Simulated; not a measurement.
# Sn3Pd: one candidate structure, part 2 of 2

Aim: relax Sn3Pd from this start, structure listed in a database for this formula (Cmce, No. 64), and see where it ends.

DFT PBE, scalar-relativistic, plane waves, PAW. Earlier steps stand in the parts before.

## 5. Results

This closing draws on all 2 parts. Changes of volume or cell count from the first structure of part 1.

Formation energies count from the elements, computed with the same settings in runs not shown here.

```
                          quantity                                                                       value
               cell (conventional)  a = 17.577 Å, b = 6.546 Å, c = 6.592 Å, α = 90.00°, β = 90.00°, γ = 90.00°
                       space group                                                               Cmce (No. 64)
                            volume                                                               23.70 Å³/atom
                   gap on the mesh                                                                none (metal)
formation energy from the elements                                                              -0.282 eV/atom
```

The space group stayed Cmce, and from the first guess the volume went from 23.02 to 23.70 Å³/atom. With -0.28 eV/atom it lies under the elements, which doesn't yet make it stable against other compounds of them.

Cost: 3 timed runs behind this (inputs of 16 atoms) took 18 s to 4.1 min of wall time each, on 4 threads of Intel Xeon Platinum 8488C (Sapphire Rapids). Among them: PBE single point, 18 s; PBE cell relaxation, 4.1 min. The times give a sense of scale, and aren't a controlled comparison. The hosts were shared, and the program was a development build.
